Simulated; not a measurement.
# H6N3NbO: single points with varied inputs

Aim: run H6N3NbO under a spread of inputs, and see what each costs and gives.

Computed with an electronic-structure code, Gaussian basis. Level: the settings change from run to run.

### 1 The molecule

An earlier PBE0-D4 in a triple-zeta def2 set relaxation fixed the geometry. Nb takes a core potential in def2 sets; no spin-orbit term is included.

11 atoms, charge 0, spin multiplicity 1.

Atoms are counted from 1 here; the program's logs count them from 0.

Bond lengths: N1–Nb2 1.749 Å, N1–H6 1.008 Å, Nb2–N3 1.985 Å, Nb2–N4 1.985 Å, Nb2–O5 1.915 Å, N3–H7 1.008 Å, N3–H8 1.011 Å, N4–H9 1.007 Å, N4–H10 1.011 Å, O5–H11 0.956 Å. Angles: Nb2–N1–H6 173.3°, N1–Nb2–N3 105.5°, N1–Nb2–N4 105.5°, N1–Nb2–O5 114.6°, N3–Nb2–N4 112.5°, N3–Nb2–O5 109.3°, N4–Nb2–O5 109.3°, Nb2–N3–H7 125.8°, Nb2–N3–H8 124.1°, H7–N3–H8 110.0°, Nb2–N4–H9 125.8°, Nb2–N4–H10 124.1°, H9–N4–H10 110.0°, Nb2–O5–H11 134.4°.

### 2 BLYP/ANO-RCC-VTZP

This run has D4 dispersion, high accuracy, the search for lower states set to light.

in.yaml reads:

```yaml
crystal:
  periodic: [false, false, false]
  atoms:
    - {symbol: N, position_ang: [-1.551943, 0.454726, 0.819238]}
    - {symbol: Nb, position_ang: [-0.177145, -0.033909, -0.144393]}
    - {symbol: N, position_ang: [0.647622, -1.549521, 0.835873]}
    - {symbol: N, position_ang: [1.008227, 1.555749, -0.223563]}
    - {symbol: O, position_ang: [-0.607769, -0.591403, -1.925129]}
    - {symbol: H, position_ang: [-2.410114, 0.712166, 1.280989]}
    - {symbol: H, position_ang: [0.359604, -1.895067, 1.737404]}
    - {symbol: H, position_ang: [1.466548, -2.049994, 0.519462]}
    - {symbol: H, position_ang: [0.861260, 2.425465, 0.263295]}
    - {symbol: H, position_ang: [1.888654, 1.581551, -0.718940]}
    - {symbol: H, position_ang: [-1.419447, -0.666664, -2.423836]}
basis:
  gaussian: {orbitals: ANO-RCC-VTZP}
hamiltonian: {xc: {name: BLYP}, dispersion: d4}
accuracy: high
scf: {lower_state_search: light}
output: {forces: true}
```

Started as:

```
dft run in.yaml --threads 4 --pin off --events-out ev --progress --plain --max-ram 10444MiB
```

What it wrote, shortened:

```text
Functional definition: BLYP
  name "BLYP"
  cite "Becke, Phys. Rev. A 38, 3098 (1988) doi:10.1103/PhysRevA.38.3098"
  cite "Lee, Yang & Parr, Phys. Rev. B 37, 785 (1988) doi:10.1103/PhysRevB.37.785"
[...]
5235 factors; integrals over basis functions are off by at most 4.4e-9 eV
[...]
mean field -110561.25711869 eV, -4063.0512580002 hartree, gradient 4.3e-8 eV, S^2 0.000000; 0 other end points of the search recorded, 0 dependent functions left out
[...]
reference -110561.25719660 eV, -4063.0512608633 hartree; 38, 38 occupied and 234, 234 virtual orbitals, 5235 factors
Total energy: -110561.77955500 eV, -4063.0704571804 hartree
Relativity: scalar
Atom 0 at    -1.551943     0.454726     0.819238 Å, force    -0.687903     0.267125     0.549286 eV/Å
Atom 1 at    -0.177145    -0.033909    -0.144393 Å, force     0.439929    -0.133593    -0.244773 eV/Å
Atom 2 at     0.647622    -1.549521     0.835873 Å, force     0.084141    -0.197423     0.114940 eV/Å
Atom 3 at     1.008227     1.555749    -0.223563 Å, force     0.130846     0.202079    -0.022761 eV/Å
Atom 4 at    -0.607769    -0.591403    -1.925129 Å, force     0.265396    -0.181825    -0.441770 eV/Å
Atom 5 at    -2.410114     0.712166     1.280989 Å, force    -0.278619     0.082379     0.146520 eV/Å
Atom 6 at     0.359604    -1.895067     1.737404 Å, force    -0.068469    -0.148072     0.302164 eV/Å
Atom 7 at     1.466548    -2.049994     0.519462 Å, force     0.276955    -0.186164    -0.077251 eV/Å
Atom 8 at     0.861260     2.425465     0.263295 Å, force    -0.015709     0.312026     0.146522 eV/Å
Atom 9 at     1.888654     1.581551    -0.718940 Å, force     0.303445     0.039603    -0.154467 eV/Å
Atom 10 at    -1.419447    -0.666664    -2.423836 Å, force    -0.450013    -0.056135    -0.318410 eV/Å
Dipole moment:     0.057900    -0.000620     0.017818 e Å
```

Wall time 4.7 min (4 threads of Arm Neoverse V1, shared host); peak memory 2.8 GiB.

Largest force 0.920 eV/Å, dipole 0.29 D.

### 3 B2GP-PLYP/STO-3G

Set apart from the defaults: unrestricted orbitals, a grid of angular degree 11.

in.yaml, as its differences from that of step 2:

```diff
@@ -15,6 +15,5 @@
 basis:
-  gaussian: {orbitals: ANO-RCC-VTZP}
-hamiltonian: {xc: {name: BLYP}, dispersion: d4}
-accuracy: high
-scf: {lower_state_search: light}
+  gaussian: {orbitals: STO-3G, final_grid: {core_spheres: 5, valence_spheres: 4, degree: 11}}
+magnetization: {spin_polarized: true, initial_magnetization: 0}
+hamiltonian: {xc: {name: B2GP-PLYP}}
 output: {forces: true}
```

The command is unchanged.

What it wrote, shortened:

```text
Functional definition: B2GP-PLYP
  name "B2GP-PLYP"
  cite "Karton, Tarnopolsky, Lamère, Schatz & Martin, J. Phys. Chem. A 112, 12868 (2008) doi:10.1021/jp801805p"
  cite "Becke, Phys. Rev. A 38, 3098 (1988) doi:10.1103/PhysRevA.38.3098"
  cite "Lee, Yang & Parr, Phys. Rev. B 37, 785 (1988) doi:10.1103/PhysRevB.37.785"
[...]
694 factors; integrals over basis functions are off by at most 3.1e-4 eV
[...]
mean field -107665.67891211 eV, -3956.6407216018 hartree, gradient 5.6e-6 eV, S^2 0.000000; 0 other end points of the search recorded, 0 dependent functions left out
18 core orbitals not correlated: weight in the atoms' cores, before any rotation towards them, 0.999 or more for the frozen orbitals, at most 0.000 for the correlated occupied ones
reference -107665.67913389 eV, -3956.6407297521 hartree; 20, 20 occupied and 15, 15 virtual orbitals, 694 factors
[...]
Atom 1 at    -0.177145    -0.033909    -0.144393 Å, force    -0.242188    -0.452107    -1.413285 eV/Å
Atom 2 at     0.647622    -1.549521     0.835873 Å, force    -1.270623     2.135349    -1.526548 eV/Å
Atom 3 at     1.008227     1.555749    -0.223563 Å, force    -1.786204    -2.307090    -0.013846 eV/Å
Atom 4 at    -0.607769    -0.591403    -1.925129 Å, force     3.266970     0.837892     3.574835 eV/Å
Atom 5 at    -2.410114     0.712166     1.280989 Å, force    -2.032730     0.617507     1.116795 eV/Å
Atom 6 at     0.359604    -1.895067     1.737404 Å, force    -0.316077    -0.726145     1.485476 eV/Å
Atom 7 at     1.466548    -2.049994     0.519462 Å, force     1.318607    -0.895239    -0.336928 eV/Å
Atom 8 at     0.861260     2.425465     0.263295 Å, force    -0.055602     1.523202     0.719868 eV/Å
Atom 9 at     1.888654     1.581551    -0.718940 Å, force     1.448151     0.214055    -0.714922 eV/Å
Atom 10 at    -1.419447    -0.666664    -2.423836 Å, force    -2.684798    -0.163027    -1.398132 eV/Å
Dipole moment:    -0.041335    -0.025051    -0.087481 e Å
```

Run time: 1.5 s. Hardware: 4 threads of Arm Neoverse V1, shared host.

Largest force 4.915 eV/Å, dipole 0.48 D, ⟨S²⟩ 0.000.

### 4 PBE/def2-TZVP

This run has high accuracy.

in.yaml, as its differences from that of step 3:

```diff
@@ -15,5 +15,5 @@
 basis:
-  gaussian: {orbitals: STO-3G, final_grid: {core_spheres: 5, valence_spheres: 4, degree: 11}}
-magnetization: {spin_polarized: true, initial_magnetization: 0}
-hamiltonian: {xc: {name: B2GP-PLYP}}
+  gaussian: {orbitals: def2-TZVP}
+hamiltonian: {xc: {name: PBE}}
+accuracy: high
 output: {forces: true}
```

Launched as before.

What it wrote, shortened:

```text
Functional definition: PBE
  name "PBE"
  cite "Perdew, Burke & Ernzerhof, Phys. Rev. Lett. 77, 3865 (1996) doi:10.1103/PhysRevLett.77.3865"
  parent pbe
[...]
3666 factors; integrals over basis functions are off by at most 1.5e-8 eV
[...]
mean field -8165.84589362 eV, -300.0893015814 hartree, gradient 4.6e-8 eV, S^2 0.000000; 0 other end points of the search recorded, 0 dependent functions left out
[...]
reference -8165.84590189 eV, -300.0893018852 hartree; 24, 24 occupied and 176, 176 virtual orbitals, 3666 factors
Total energy: -8165.84590189 eV, -300.0893018852 hartree
Atom 0 at    -1.551943     0.454726     0.819238 Å, force    -0.415536     0.174880     0.371719 eV/Å
Atom 1 at    -0.177145    -0.033909    -0.144393 Å, force     0.437914    -0.148553    -0.289438 eV/Å
Atom 2 at     0.647622    -1.549521     0.835873 Å, force    -0.041135     0.001233    -0.011690 eV/Å
Atom 3 at     1.008227     1.555749    -0.223563 Å, force    -0.041198    -0.001647    -0.012197 eV/Å
Atom 4 at    -0.607769    -0.591403    -1.925129 Å, force     0.383098    -0.107234    -0.182914 eV/Å
Atom 5 at    -2.410114     0.712166     1.280989 Å, force    -0.350372     0.104270     0.186218 eV/Å
Atom 6 at     0.359604    -1.895067     1.737404 Å, force    -0.100786    -0.146934     0.353339 eV/Å
Atom 7 at     1.466548    -2.049994     0.519462 Å, force     0.318587    -0.198313    -0.113942 eV/Å
Atom 8 at     0.861260     2.425465     0.263295 Å, force    -0.043915     0.348728     0.185594 eV/Å
Atom 9 at     1.888654     1.581551    -0.718940 Å, force     0.344049     0.018226    -0.187967 eV/Å
Atom 10 at    -1.419447    -0.666664    -2.423836 Å, force    -0.490705    -0.044656    -0.298723 eV/Å
Dipole moment:     0.051794    -0.004093     0.005534 e Å
```

It took 11 s on 4 threads of Arm Neoverse V1, shared host; peak memory 0.99 GiB.

Largest force 0.584 eV/Å, dipole 0.25 D.

### 5 BLYP/def2-TZVPD

This run has D3(BJ) with three-body dispersion.

in.yaml, as its differences from that of step 4:

```diff
@@ -15,5 +15,4 @@
 basis:
-  gaussian: {orbitals: def2-TZVP}
-hamiltonian: {xc: {name: PBE}}
-accuracy: high
+  gaussian: {orbitals: def2-TZVPD}
+hamiltonian: {xc: {name: BLYP}, dispersion: d3bjatm}
 output: {forces: true}
```

The command is unchanged.

What it wrote, shortened:

```text
Functional definition: BLYP
  name "BLYP"
  cite "Becke, Phys. Rev. A 38, 3098 (1988) doi:10.1103/PhysRevA.38.3098"
  cite "Lee, Yang & Parr, Phys. Rev. B 37, 785 (1988) doi:10.1103/PhysRevB.37.785"
[...]
1345 factors; their error is unknown
[...]
mean field -8170.58111270 eV, -300.2633176729 hartree, gradient 3.7e-5 eV, S^2 0.000000; 0 other end points of the search recorded, 0 dependent functions left out
[...]
reference -8170.58157201 eV, -300.2633345523 hartree; 24, 24 occupied and 221, 221 virtual orbitals, 1345 factors
Total energy: -8171.09207728 eV, -300.2820952748 hartree
Atom 0 at    -1.551943     0.454726     0.819238 Å, force    -0.847062     0.331080     0.682521 eV/Å
Atom 1 at    -0.177145    -0.033909    -0.144393 Å, force     0.601727    -0.194390    -0.367891 eV/Å
Atom 2 at     0.647622    -1.549521     0.835873 Å, force     0.083594    -0.211542     0.125618 eV/Å
Atom 3 at     1.008227     1.555749    -0.223563 Å, force     0.133923     0.219505    -0.022899 eV/Å
Atom 4 at    -0.607769    -0.591403    -1.925129 Å, force     0.355949    -0.204268    -0.476454 eV/Å
Atom 5 at    -2.410114     0.712166     1.280989 Å, force    -0.337781     0.098487     0.173551 eV/Å
Atom 6 at     0.359604    -1.895067     1.737404 Å, force    -0.092595    -0.164559     0.362455 eV/Å
Atom 7 at     1.466548    -2.049994     0.519462 Å, force     0.329522    -0.211846    -0.106082 eV/Å
Atom 8 at     0.861260     2.425465     0.263295 Å, force    -0.031649     0.366099     0.182744 eV/Å
Atom 9 at     1.888654     1.581551    -0.718940 Å, force     0.358047     0.031148    -0.189134 eV/Å
Atom 10 at    -1.419447    -0.666664    -2.423836 Å, force    -0.553676    -0.059714    -0.364428 eV/Å
Dipole moment:     0.059415    -0.005605     0.003736 e Å
```

Run time: 3.8 s. Hardware: 4 threads of Arm Neoverse V1, shared host; peak memory 0.32 GiB.

Largest force 1.137 eV/Å, dipole 0.29 D.

### 6 B2PLYP/def2-TZVPP

in.yaml, as its differences from that of step 5:

```diff
@@ -15,4 +15,4 @@
 basis:
-  gaussian: {orbitals: def2-TZVPD}
-hamiltonian: {xc: {name: BLYP}, dispersion: d3bjatm}
+  gaussian: {orbitals: def2-TZVPP}
+hamiltonian: {xc: {name: B2PLYP}}
 output: {forces: true}
```

Launched as before.

What it wrote, shortened:

```text
Functional definition: B2PLYP
  name "B2PLYP"
  cite "Grimme, J. Chem. Phys. 124, 034108 (2006) doi:10.1063/1.2148954"
  cite "Becke, Phys. Rev. A 38, 3098 (1988) doi:10.1103/PhysRevA.38.3098"
  cite "Lee, Yang & Parr, Phys. Rev. B 37, 785 (1988) doi:10.1103/PhysRevB.37.785"
[...]
1632 factors; integrals over basis functions are off by at most 8.1e-4 eV
[...]
mean field -8153.45642026 eV, -299.6339968333 hartree, gradient 7.6e-6 eV, S^2 0.000000; 0 other end points of the search recorded, 0 dependent functions left out
4 core orbitals not correlated: weight in the atoms' cores, before any rotation towards them, 1.000 or more for the frozen orbitals, at most 0.000 for the correlated occupied ones
reference -8153.45663885 eV, -299.6340048663 hartree; 20, 20 occupied and 240, 240 virtual orbitals, 1632 factors
second order -45.80442339 eV of doubles, -0.00000000 eV of singles
[...]
Atom 1 at    -0.177145    -0.033909    -0.144393 Å, force     0.530016    -0.192836    -0.388037 eV/Å
Atom 2 at     0.647622    -1.549521     0.835873 Å, force     0.083299    -0.246901     0.205977 eV/Å
Atom 3 at     1.008227     1.555749    -0.223563 Å, force     0.146665     0.295217     0.019746 eV/Å
Atom 4 at    -0.607769    -0.591403    -1.925129 Å, force    -0.087217    -0.102702    -0.330741 eV/Å
Atom 5 at    -2.410114     0.712166     1.280989 Å, force    -0.046132     0.014095     0.025737 eV/Å
Atom 6 at     0.359604    -1.895067     1.737404 Å, force     0.033805    -0.037743     0.008692 eV/Å
Atom 7 at     1.466548    -2.049994     0.519462 Å, force     0.000700    -0.011135     0.015152 eV/Å
Atom 8 at     0.861260     2.425465     0.263295 Å, force     0.040884     0.028832    -0.012642 eV/Å
Atom 9 at     1.888654     1.581551    -0.718940 Å, force     0.004167     0.017461     0.005013 eV/Å
Atom 10 at    -1.419447    -0.666664    -2.423836 Å, force    -0.037342    -0.012014    -0.047689 eV/Å
Dipole moment:     0.009496     0.010523     0.033989 e Å
```

It took 20 s on 4 threads of Arm Neoverse V1, shared host; peak memory 0.9 GiB.

Largest force 0.870 eV/Å, dipole 0.18 D.

### 7 wPBEh/cc-pVTZ-DK

This run has a point charge of 0.50 e beside it.

in.yaml, as its differences from that of step 6:

```diff
@@ -15,4 +15,4 @@
 basis:
-  gaussian: {orbitals: def2-TZVPP}
-hamiltonian: {xc: {name: B2PLYP}}
+  gaussian: {orbitals: cc-pVTZ-DK, point_charges: [{charge: 0.50, position_ang: [4.972, -0.828, 0.842]}]}
+hamiltonian: {xc: {name: wPBEh}}
 output: {forces: true}
```

Launched as before.

What it wrote, shortened:

```text
Functional definition: wPBEh
  name "wPBEh"
  cite "Heyd, Scuseria & Ernzerhof, J. Chem. Phys. 118, 8207 (2003) doi:10.1063/1.1564060"
  cite "Krukau, Vydrov, Izmaylov & Scuseria, J. Chem. Phys. 125, 224106 (2006) doi:10.1063/1.2404663"
  cite "Heyd & Scuseria, J. Chem. Phys. 120, 7274 (2004) doi:10.1063/1.1668634"
  cite "Ernzerhof & Perdew, J. Chem. Phys. 109, 3313 (1998) doi:10.1063/1.476928"
  cite "Perdew, Burke & Ernzerhof, Phys. Rev. Lett. 77, 3865 (1996) doi:10.1103/PhysRevLett.77.3865"
  parent pbe
[...]
1766 factors; their error is unknown
130 factors; integrals over basis functions are off by at most 5.9e-7 eV
[...]
mean field -110542.07923037 eV, -4062.3464836036 hartree, gradient 4.7e-5 eV, S^2 0.000000; 0 other end points of the search recorded, 0 dependent functions left out
[...]
Atom 1 at    -0.177145    -0.033909    -0.144393 Å, force    -0.536739     0.114388    -0.124027 eV/Å
Atom 2 at     0.647622    -1.549521     0.835873 Å, force     0.270753    -0.090353     0.145239 eV/Å
Atom 3 at     1.008227     1.555749    -0.223563 Å, force     0.213213     0.031420     0.072573 eV/Å
Atom 4 at    -0.607769    -0.591403    -1.925129 Å, force     0.071439     0.012831     0.081045 eV/Å
Atom 5 at    -2.410114     0.712166     1.280989 Å, force    -0.039568     0.004706    -0.008204 eV/Å
Atom 6 at     0.359604    -1.895067     1.737404 Å, force    -0.005712    -0.026721    -0.014637 eV/Å
Atom 7 at     1.466548    -2.049994     0.519462 Å, force    -0.121587    -0.094294    -0.017735 eV/Å
Atom 8 at     0.861260     2.425465     0.263295 Å, force     0.003443     0.011844    -0.022340 eV/Å
Atom 9 at     1.888654     1.581551    -0.718940 Å, force    -0.076705     0.080357    -0.062721 eV/Å
Atom 10 at    -1.419447    -0.666664    -2.423836 Å, force    -0.004833     0.002309     0.002009 eV/Å
Dipole moment:    -0.105130     0.025767    -0.024356 e Å
```

Wall time 11 s (4 threads of Arm Neoverse V1, shared host); peak memory 1.1 GiB.

Largest force 0.563 eV/Å, dipole 0.53 D.

### 8 r2SCANh/def2-TZVPP

Set apart from the defaults: high accuracy.

in.yaml, as its differences from that of step 7:

```diff
@@ -15,4 +15,4 @@
 basis:
-  gaussian: {orbitals: cc-pVTZ-DK, point_charges: [{charge: 0.50, position_ang: [4.972, -0.828, 0.842]}]}
-hamiltonian: {xc: {name: wPBEh}}
-output: {forces: true}
+  gaussian: {orbitals: def2-TZVPP}
+hamiltonian: {xc: {name: r2SCANh}}
+accuracy: high
```

Launched as before.

What it wrote, shortened:

```text
Functional definition: r2SCANh
  name "r2SCANh"
  cite "Bursch, Neugebauer, Ehlert & Grimme, J. Chem. Phys. 156, 134105 (2022) doi:10.1063/5.0086040"
  cite "Furness, Kaplan, Ning, Perdew & Sun, J. Phys. Chem. Lett. 11, 8208 (2020) doi:10.1021/acs.jpclett.0c02405"
  cite "Furness, Kaplan, Ning, Perdew & Sun, J. Phys. Chem. Lett. 11, 9248 (2020) doi:10.1021/acs.jpclett.0c03077"
  parent r2scan
[...]
4675 factors; integrals over basis functions are off by at most 3.6e-8 eV
[...]
mean field -8169.24119961 eV, -300.2140767753 hartree, gradient 2.1e-8 eV, S^2 0.000000; 0 other end points of the search recorded, 0 dependent functions left out
reference -8169.24120213 eV, -300.2140768677 hartree; 24, 24 occupied and 240, 240 virtual orbitals, 4675 factors
Total energy: -8169.24120213 eV, -300.2140768677 hartree
```

Wall time 27 s (4 threads of Arm Neoverse V1, shared host); peak memory 2.1 GiB.

### 9 HF/cc-pVTZ-DK

Options: charge -1, multiplicity 2, a grid of angular degree 23, relativity set to none, high accuracy.

in.yaml, as its differences from that of step 8:

```diff
@@ -15,4 +15,7 @@
 basis:
-  gaussian: {orbitals: def2-TZVPP}
-hamiltonian: {xc: {name: r2SCANh}}
+  gaussian: {orbitals: cc-pVTZ-DK, final_grid: {core_spheres: 8, valence_spheres: 7, degree: 23}}
+total_charge: -1
+magnetization: {spin_polarized: true, initial_magnetization: 1}
+hamiltonian: {xc: {name: HF}, pseudopotentials: {relativity: none}}
 accuracy: high
+output: {forces: true}
```

Same command.

What it wrote, shortened:

```text
Functional definition: HF
  name "HF"
  cite "Fock, Z. Phys. 61, 126 (1930) doi:10.1007/BF01340294"
  parent pbe
[...]
4971 factors; integrals over basis functions are off by at most 1.1e-8 eV
[...]
mean field -107231.98152244 eV, -3940.7026365020 hartree, gradient 7.2e-8 eV, S^2 0.750826; 4 other end points of the search recorded, 0 dependent functions left out
[...]
reference -107231.98152244 eV, -3940.7026365020 hartree; 39, 38 occupied and 242, 243 virtual orbitals, 4971 factors
WARN: the results are in doubt because the basis set is contracted for relativity, which is off
Total energy: -107231.98152244 eV, -3940.7026365020 hartree
Atom 0 at    -1.551943     0.454726     0.819238 Å, force     2.472744    -1.029922    -2.175949 eV/Å
Atom 1 at    -0.177145    -0.033909    -0.144393 Å, force    -2.592694     1.210496     2.662867 eV/Å
Atom 2 at     0.647622    -1.549521     0.835873 Å, force     0.014948    -0.533078     0.401655 eV/Å
Atom 3 at     1.008227     1.555749    -0.223563 Å, force     0.153208     0.648177    -0.002118 eV/Å
Atom 4 at    -0.607769    -0.591403    -1.925129 Å, force    -1.241226    -0.100462    -0.719356 eV/Å
Atom 5 at    -2.410114     0.712166     1.280989 Å, force     0.915353    -0.236200    -0.379712 eV/Å
Atom 6 at     0.359604    -1.895067     1.737404 Å, force     0.185323     0.190076    -0.500880 eV/Å
Atom 7 at     1.466548    -2.049994     0.519462 Å, force    -0.448031     0.438305     0.116428 eV/Å
Atom 8 at     0.861260     2.425465     0.263295 Å, force     0.106274    -0.485434    -0.269034 eV/Å
Atom 9 at     1.888654     1.581551    -0.718940 Å, force    -0.519514    -0.175090     0.324857 eV/Å
Atom 10 at    -1.419447    -0.666664    -2.423836 Å, force     0.953615     0.073131     0.541241 eV/Å
Dipole moment:    -1.502964     0.337419     0.475767 e Å
In doubt: the basis set is contracted for relativity, which is off
```

Wall time 3.7 min (4 threads of Arm Neoverse V1, shared host); peak memory 3 GiB.

Largest force 3.909 eV/Å, ⟨S²⟩ 0.751. The log holds a warning on this run.

### 10 The runs in one table

| level | charge | multiplicity | geometry | functions | energy (eV) | time |
| --- | --- | --- | --- | --- | --- | --- |
| BLYP/ANO-RCC-VTZP | 0 | 1 | relaxed | 272 | -110561.780 | 4.7 min |
| B2GP-PLYP/STO-3G | 0 | 1 | relaxed | 53 | -107670.498 | 1.5 s |
| PBE/def2-TZVP | 0 | 1 | relaxed | 200 | -8165.846 | 11 s |
| BLYP/def2-TZVPD | 0 | 1 | relaxed | 245 | -8171.092 | 3.8 s |
| B2PLYP/def2-TZVPP | 0 | 1 | relaxed | 264 | -8165.824 | 20 s |
| wPBEh/cc-pVTZ-DK | 0 | 1 | relaxed, point charge | 281 | -110542.079 | 11 s |
| r2SCANh/def2-TZVPP | 0 | 1 | relaxed | 264 | -8169.241 | 27 s |
| HF/cc-pVTZ-DK | -1 | 2 | relaxed | 281 | -107231.982 | 3.7 min |

### 11 Outcome

```
                                         quantity                       value
                                             runs                           8
                                         quickest     B2GP-PLYP/STO-3G, 1.5 s
                                          slowest  BLYP/ANO-RCC-VTZP, 4.7 min
spread of total energies, same state and geometry                 102396.0 eV
                  dipole, same state and geometry              0.18 to 0.48 D
```

Run time spans a factor of 188, from B2GP-PLYP/STO-3G to BLYP/ANO-RCC-VTZP. The jobs differ in tasks and options as well as level. The totals spread over 102396 eV; they can't be compared across methods or bases. Some of these runs are scalar-relativistic and others not, which shifts the totals of all-electron atoms past neon by several eV an atom and more; core potentials, where a basis has them, take the core out of the total altogether. At the PBE0-D4/def2-TZVP geometry and in the same state, the sound runs without point charges leave forces up to 4.91 eV/Å (B2GP-PLYP/STO-3G).
